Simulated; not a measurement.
# The series with 79 electrons, Au to Fl³⁵⁺

The task here is to estimate one member of a computed series from the others.

The numbers are computed with a radial shooting solver on a logarithmic mesh, Libxc functionals (Dirac Kohn-Sham, LDA (Slater exchange, Perdew-Wang correlation), spin-unpolarised, spherical densities, finite nucleus), except any that are marked as measured or tabulated.

## Starting point

* electrons: 79
* ions: Au, Po⁵⁺, Ac¹⁰⁺, Pu¹⁵⁺, Es²⁰⁺, Rf²⁵⁺, Mt³⁰⁺, Fl³⁵⁺
* configuration: [Xe] 4f14 5d10 6s1

Outer shells as boxes (Hund's rule):

[Xe] 4f14 5d10 6s1
```
[Xe] core
4f [↑↓][↑↓][↑↓][↑↓][↑↓][↑↓][↑↓]
5d [↑↓][↑↓][↑↓][↑↓][↑↓]
6s [↑ ]
```

Set-up of the first run:

Input:

```text
Z 79
configuration [Xe] 4f14 5d10 6s1
relativity Dirac
functional lda,pw
spin unpolarised
j_filling average
nucleus finite rms 5.4371 fm
c 137.035999084
```

Among the steps run: Au; Po⁵⁺; Ac¹⁰⁺; Pu¹⁵⁺; Es²⁰⁺; Rf²⁵⁺; Mt³⁰⁺; Fl³⁵⁺.

One table of the session follows, with a row left open; its other results are not shown here.

```
  ion  E (hartree)  ε(5p1/2) (eV)  ε(5p3/2) (eV)  ε(5d3/2) (eV)  ε(5d5/2) (eV)
   Au  -19033.2538        -72.249        -55.576         -8.086         -6.548
 Po⁵⁺  -22223.1495        -181.23        -153.68        -89.421        -85.807
Ac¹⁰⁺  -25736.4218        -335.95        -292.24        -210.68        -204.09
Pu¹⁵⁺  -29593.9404        -530.64        -464.20        -365.24        -354.61
Es²⁰⁺            ?              ?              ?              ?              ?
Rf²⁵⁺  -38465.7716        -1041.8        -902.14        -767.97        -745.12
Mt³⁰⁺  -43561.7225        -1363.2        -1167.2        -1015.1        -983.62
Fl³⁵⁺  -49174.1812        -1734.2        -1463.0        -1292.7        -1250.4
```

Q: Estimate the row for Es²⁰⁺ from the others.

The run gave: E (hartree): -33825.8588; ε(5p1/2) (eV): -765.30; ε(5p3/2) (eV): -667.72; ε(5d3/2) (eV): -551.25; ε(5d5/2) (eV): -535.27. In the column «E (hartree)» it lies between Rf²⁵⁺ (-38465.7716) and Pu¹⁵⁺ (-29593.9404).

The configuration is held, so it need not be the ground state of every ion.

Time and hardware: 8 timed runs behind this took 0.2 to 0.23 s of wall time each (median 0.22 s), on one thread (processor not recorded).
